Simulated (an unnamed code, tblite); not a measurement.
# C₁₉H₁₀F₄N₂S₄: spin states and exact exchange

Aim: set other spin states of C₁₉H₁₀F₄N₂S₄ against its singlet, on many levels of theory.

Computed with the unnamed code, Gaussian basis. Level: as each input shows.

The runs, in order: triplet, at the geometry of the singlet (GFN1-xTB, GFN2-xTB, PBE0-D4/def2-TZVP, PBE-D4/def2-TZVP); the singlet's energies come from earlier runs.

## (1) The geometry

The geometry is that of the singlet, from an earlier relaxation (PBE-D4/def2-SVP).

SMILES `CN(C)c1cc(F)c(-c2cc(F)c(-c3cc(F)c(-c4cc(F)c(C#N)s4)s3)s2)s1`, 39 atoms, charge 0, spin multiplicity 1.

Bond lengths: C1–N2 1.451 Å, C1–H30 1.110 Å, C1–H31 1.106 Å, C1–H32 1.115 Å, N2–C3 1.450 Å, N2–C4 1.368 Å, C3–H33 1.116 Å, C3–H34 1.111 Å, C3–H35 1.106 Å, C4–C5 1.398 Å, C4–S29 1.763 Å, C5–C6 1.414 Å, C5–H36 1.095 Å, C6–F7 1.341 Å, C6–C8 1.393 Å, C8–C9 1.431 Å, C8–S29 1.764 Å, C9–C10 1.398 Å and more. Angles: N2–C1–H30 110.4°, N2–C1–H31 109.2°, N2–C1–H32 112.6°, H30–C1–H31 107.9°, H30–C1–H32 108.0°, H31–C1–H32 108.6°, C1–N2–C3 119.9°, C1–N2–C4 118.1°, C3–N2–C4 119.7°, N2–C3–H33 113.0°, N2–C3–H34 110.0°, N2–C3–H35 109.5°, H33–C3–H34 108.0°, H33–C3–H35 108.6°, H34–C3–H35 107.6°, N2–C4–C5 128.4°, N2–C4–S29 120.0°, C5–C4–S29 111.6° and more.

Geometry (Å):

```mol
C19H10F4N2S4
  3D, bonds by distance, orders not assigned

 39 42  0  0  0  0  0  0  0  0999 V2000
   -7.3169   -0.0129   -2.0555 C   0  0
   -6.6149    0.2811   -0.8203 N   0  0
   -7.3358    0.2797    0.4378 C   0  0
   -5.2497    0.1970   -0.8196 C   0  0
   -4.3917   -0.0113   -1.9031 C   0  0
   -3.0396    0.0092   -1.4909 C   0  0
   -2.0285   -0.1619   -2.3557 F   0  0
   -2.8041    0.2080   -0.1320 C   0  0
   -1.5671    0.2700    0.5850 C   0  0
   -1.3670    0.5013    1.9492 C   0  0
   -0.0010    0.4841    2.2954 C   0  0
    0.4189    0.6842    3.5541 F   0  0
    0.8863    0.2474    1.2409 C   0  0
    2.3168    0.1702    1.2809 C   0  0
    3.1705    0.3396    2.3758 C   0  0
    4.5232    0.1832    2.0143 C   0  0
    5.5179    0.3024    2.9060 F   0  0
    4.7650   -0.1077    0.6668 C   0  0
    6.0235   -0.3275    0.0120 C   0  0
    7.3077   -0.2646    0.5644 C   0  0
    8.3051   -0.5458   -0.3923 C   0  0
    9.6051   -0.5461   -0.1027 F   0  0
    7.8310   -0.8251   -1.6782 C   0  0
    8.5820   -1.1375   -2.8272 C   0  0
    9.2077   -1.4007   -3.7897 N   0  0
    6.0793   -0.7323   -1.6924 S   0  0
    3.2294   -0.1848   -0.1770 S   0  0
   -0.0318    0.0359   -0.2416 S   0  0
   -4.3562    0.3756    0.6893 S   0  0
   -6.9088    0.5985   -2.8868 H   0  0
   -8.3856    0.2443   -1.9369 H   0  0
   -7.2404   -1.0865   -2.3478 H   0  0
   -7.3443   -0.7198    0.9346 H   0  0
   -6.8763    1.0079    1.1406 H   0  0
   -8.3814    0.5964    0.2650 H   0  0
   -4.7014   -0.1736   -2.9405 H   0  0
   -2.1711    0.6795    2.6743 H   0  0
    2.8298    0.5679    3.3912 H   0  0
    7.5146   -0.0252    1.6127 H   0  0
  1  2  8  0
  1 30  8  0
  1 31  8  0
  1 32  8  0
  2  3  8  0
  2  4  8  0
  3 33  8  0
  3 34  8  0
  3 35  8  0
  4  5  8  0
  4 29  8  0
  5  6  8  0
  5 36  8  0
  6  7  8  0
  6  8  8  0
  8  9  8  0
  8 29  8  0
  9 10  8  0
  9 28  8  0
 10 11  8  0
 10 37  8  0
 11 12  8  0
 11 13  8  0
 13 14  8  0
 13 28  8  0
 14 15  8  0
 14 27  8  0
 15 16  8  0
 15 38  8  0
 16 17  8  0
 16 18  8  0
 18 19  8  0
 18 27  8  0
 19 20  8  0
 19 26  8  0
 20 21  8  0
 20 39  8  0
 21 22  8  0
 21 23  8  0
 23 24  8  0
 23 26  8  0
 24 25  8  0
M  END
```

## (2) Triplet at the fixed geometry, GFN1-xTB

Tight binding, by tblite at 300 K electronic temperature and without a spin-polarisation term:

```python
tblite.interface.Calculator('GFN1-xTB', numbers, positions, charge=0, uhf=2).singlepoint()
```

Energy -2372.0777 eV.

## (3) Triplet at the fixed geometry, GFN2-xTB

Tight binding, by tblite at 300 K electronic temperature and without a spin-polarisation term:

```python
tblite.interface.Calculator('GFN2-xTB', numbers, positions, charge=0, uhf=2).singlepoint()
```

Energy -2270.3332 eV.

## (4) Triplet at the fixed geometry, PBE0-D4/def2-TZVP

The input, in.yaml:

```yaml
crystal:
  periodic: [false, false, false]
  atoms:
    - {symbol: C, position_ang: [-7.316906, -0.012867, -2.055488]}
    - {symbol: N, position_ang: [-6.614889, 0.281121, -0.820314]}
    - {symbol: C, position_ang: [-7.335811, 0.279718, 0.437767]}
    - {symbol: C, position_ang: [-5.249690, 0.197026, -0.819598]}
    - {symbol: C, position_ang: [-4.391701, -0.011333, -1.903073]}
    - {symbol: C, position_ang: [-3.039578, 0.009160, -1.490883]}
    - {symbol: F, position_ang: [-2.028531, -0.161912, -2.355668]}
    - {symbol: C, position_ang: [-2.804073, 0.207976, -0.132037]}
    - {symbol: C, position_ang: [-1.567055, 0.269961, 0.584962]}
    - {symbol: C, position_ang: [-1.367023, 0.501256, 1.949154]}
    - {symbol: C, position_ang: [-0.001012, 0.484056, 2.295359]}
    - {symbol: F, position_ang: [0.418894, 0.684169, 3.554133]}
    - {symbol: C, position_ang: [0.886261, 0.247357, 1.240920]}
    - {symbol: C, position_ang: [2.316779, 0.170188, 1.280856]}
    - {symbol: C, position_ang: [3.170494, 0.339645, 2.375807]}
    - {symbol: C, position_ang: [4.523216, 0.183212, 2.014298]}
    - {symbol: F, position_ang: [5.517877, 0.302375, 2.906016]}
    - {symbol: C, position_ang: [4.765022, -0.107714, 0.666789]}
    - {symbol: C, position_ang: [6.023547, -0.327475, 0.012044]}
    - {symbol: C, position_ang: [7.307732, -0.264615, 0.564358]}
    - {symbol: C, position_ang: [8.305067, -0.545753, -0.392273]}
    - {symbol: F, position_ang: [9.605055, -0.546134, -0.102734]}
    - {symbol: C, position_ang: [7.830957, -0.825104, -1.678186]}
    - {symbol: C, position_ang: [8.581968, -1.137498, -2.827195]}
    - {symbol: N, position_ang: [9.207705, -1.400660, -3.789684]}
    - {symbol: S, position_ang: [6.079335, -0.732350, -1.692375]}
    - {symbol: S, position_ang: [3.229392, -0.184844, -0.177001]}
    - {symbol: S, position_ang: [-0.031813, 0.035937, -0.241592]}
    - {symbol: S, position_ang: [-4.356189, 0.375627, 0.689280]}
    - {symbol: H, position_ang: [-6.908842, 0.598462, -2.886827]}
    - {symbol: H, position_ang: [-8.385642, 0.244274, -1.936916]}
    - {symbol: H, position_ang: [-7.240429, -1.086468, -2.347790]}
    - {symbol: H, position_ang: [-7.344292, -0.719840, 0.934588]}
    - {symbol: H, position_ang: [-6.876330, 1.007885, 1.140636]}
    - {symbol: H, position_ang: [-8.381389, 0.596421, 0.264983]}
    - {symbol: H, position_ang: [-4.701445, -0.173559, -2.940501]}
    - {symbol: H, position_ang: [-2.171133, 0.679531, 2.674316]}
    - {symbol: H, position_ang: [2.829846, 0.567940, 3.391210]}
    - {symbol: H, position_ang: [7.514612, -0.025181, 1.612668]}
basis:
  gaussian: {orbitals: def2-TZVP, fitting: {mean_field: def2-universal-jkfit}}
magnetization: {spin_polarized: true, initial_magnetization: 2}
hamiltonian: {xc: pbe0, dispersion: d4}
scf: {omitted_lower_state_checks: [starts]}
output: {orbitals: {seedname: orbitals}}
```

Command:

```console
> dft run in.yaml --threads 2 --pin off --events-out ev --progress --plain --max-ram 22528MiB --backend cuda --devices 0, --max-vram 18GiB
```

The log of the run:

```text
Functional definition: PBE0
  name "PBE0"
  cite "Adamo & Barone, J. Chem. Phys. 110, 6158 (1999) doi:10.1063/1.478522"
  cite "Perdew, Burke & Ernzerhof, Phys. Rev. Lett. 77, 3865 (1996) doi:10.1103/PhysRevLett.77.3865"
  parent pbe
  parameter a = 0.25
  parameter kappa = 0.804
  parameter beta = 0.06672455060314922
  exchange = (1 - a)*pbe_x(kappa = kappa, mu = beta*pi^2/3) + a*exact_x
  correlation = pbe_c(beta = beta)
these checks for a lower state are left out or cut short: starts
2579 factors; integrals over basis functions are off by at most 1.6e0 eV
mean field evaluation 1: about -76976.8398 eV, gradient 8.7e1 eV
mean field evaluation 2: about -76871.5476 eV, gradient 1.5e2 eV
mean field evaluation 4: about -77006.9529 eV, gradient 2.9e1 eV
mean field evaluation 8: about -77012.9646 eV, gradient 1.3e0 eV
mean field evaluation 16: about -77012.9889 eV, gradient 2.9e-2 eV
mean field evaluation 32: about -77012.9890 eV, gradient 2.1e-4 eV
mean field -77012.98895585 eV, -2830.1751428485 hartree, gradient 8.1e-6 eV, S^2 2.032424; 0 other end points of the search recorded, 0 dependent functions left out
reference -77012.98902068 eV, -2830.1751452312 hartree; 120, 118 occupied and 863, 865 virtual orbitals, 2579 factors
Total energy: -77014.53796471 eV, -2830.2320678745 hartree
Checks for a lower state left out: starts
```

It took 24 s on 1 × H100 (card shared with other runs) with 2 threads of AMD EPYC 7R13, shared host; peak host memory 1.8 GiB.

HOMO -3.82 eV, LUMO -4.20 eV (over both spins; with the spin held, an empty level of the minority spin lies below the top filled one); ⟨S²⟩ 2.032 (pure: 2.00).

## (5) Triplet at the fixed geometry, PBE-D4/def2-TZVP

start.molden holds the orbitals of an earlier run on this state, given as this run's starting guess.

Edit in.yaml of step 4 so:

```diff
@@ -43,5 +43,5 @@
 basis:
-  gaussian: {orbitals: def2-TZVP, fitting: {mean_field: def2-universal-jkfit}}
+  gaussian: {orbitals: def2-TZVP, fitting: {mean_field: def2-universal-jkfit}, initial_orbitals: start.molden}
 magnetization: {spin_polarized: true, initial_magnetization: 2}
-hamiltonian: {xc: pbe0, dispersion: d4}
+hamiltonian: {xc: pbe, dispersion: d4}
 scf: {omitted_lower_state_checks: [starts]}
```

Launched as before.

The log of the run:

```text
Functional definition: PBE
  name "PBE"
  cite "Perdew, Burke & Ernzerhof, Phys. Rev. Lett. 77, 3865 (1996) doi:10.1103/PhysRevLett.77.3865"
  parent pbe
  parameter kappa = 0.804
  parameter beta = 0.06672455060314922
  exchange = pbe_x(kappa = kappa, mu = beta*pi^2/3)
  correlation = pbe_c(beta = beta)
these checks for a lower state are left out or cut short: starts
2579 factors; integrals over basis functions are off by at most 1.6e0 eV
mean field evaluation 1: about -77008.6111 eV, gradient 1.8e1 eV
mean field evaluation 2: about -77009.2599 eV, gradient 7.7e-1 eV
mean field evaluation 4: about -77009.2808 eV, gradient 2.6e-1 eV
mean field evaluation 8: about -77009.2811 eV, gradient 2.2e-5 eV
mean field -77009.28110643 eV, -2830.0388818957 hartree, gradient 2.2e-5 eV, S^2 2.005029; 0 other end points of the search recorded, 0 dependent functions left out
reference -77009.28119351 eV, -2830.0388850957 hartree; 120, 118 occupied and 863, 865 virtual orbitals, 2579 factors
Total energy: -77011.07712095 eV, -2830.1048842119 hartree
Checks for a lower state left out: starts
```

It took 12 s on 1 × H100 (card shared with other runs) with 2 threads of AMD EPYC 7R13, shared host.

From the report: HOMO -3.20 eV, LUMO -4.54 eV (over both spins; with the spin held, an empty level of the minority spin lies below the top filled one); ⟨S²⟩ 2.005 (pure: 2.00).

## (6) Triplet less singlet, vertical

The singlet's energies are those of its earlier runs, whose logs aren't repeated here.

| level | triplet less singlet, vertical (kJ/mol) | time |
| --- | --- | --- |
| GFN1-xTB | +149.5 | – |
| GFN2-xTB | +145.5 | – |
| PBE-D4/def2-TZVP | +142.0 | 24 s |
| PBE0-D4/def2-TZVP | +159.3 | 36 s |

Times add the two runs. Tight binding without a spin term can't rank spin states.

## (7) Outcome

| quantity | value |
| --- | --- |
| triplet less singlet, vertical, functionals in def2-TZVP | +142.0 (PBE-D4) to +159.3 kJ/mol (PBE0-D4) |

All functionals put the triplet above the singlet, over a spread of 17.3 kJ/mol. The checks for a lower triplet were left out, so another state of that spin may lie lower. These are electronic energies, without zero-point motion, entropy or surroundings.
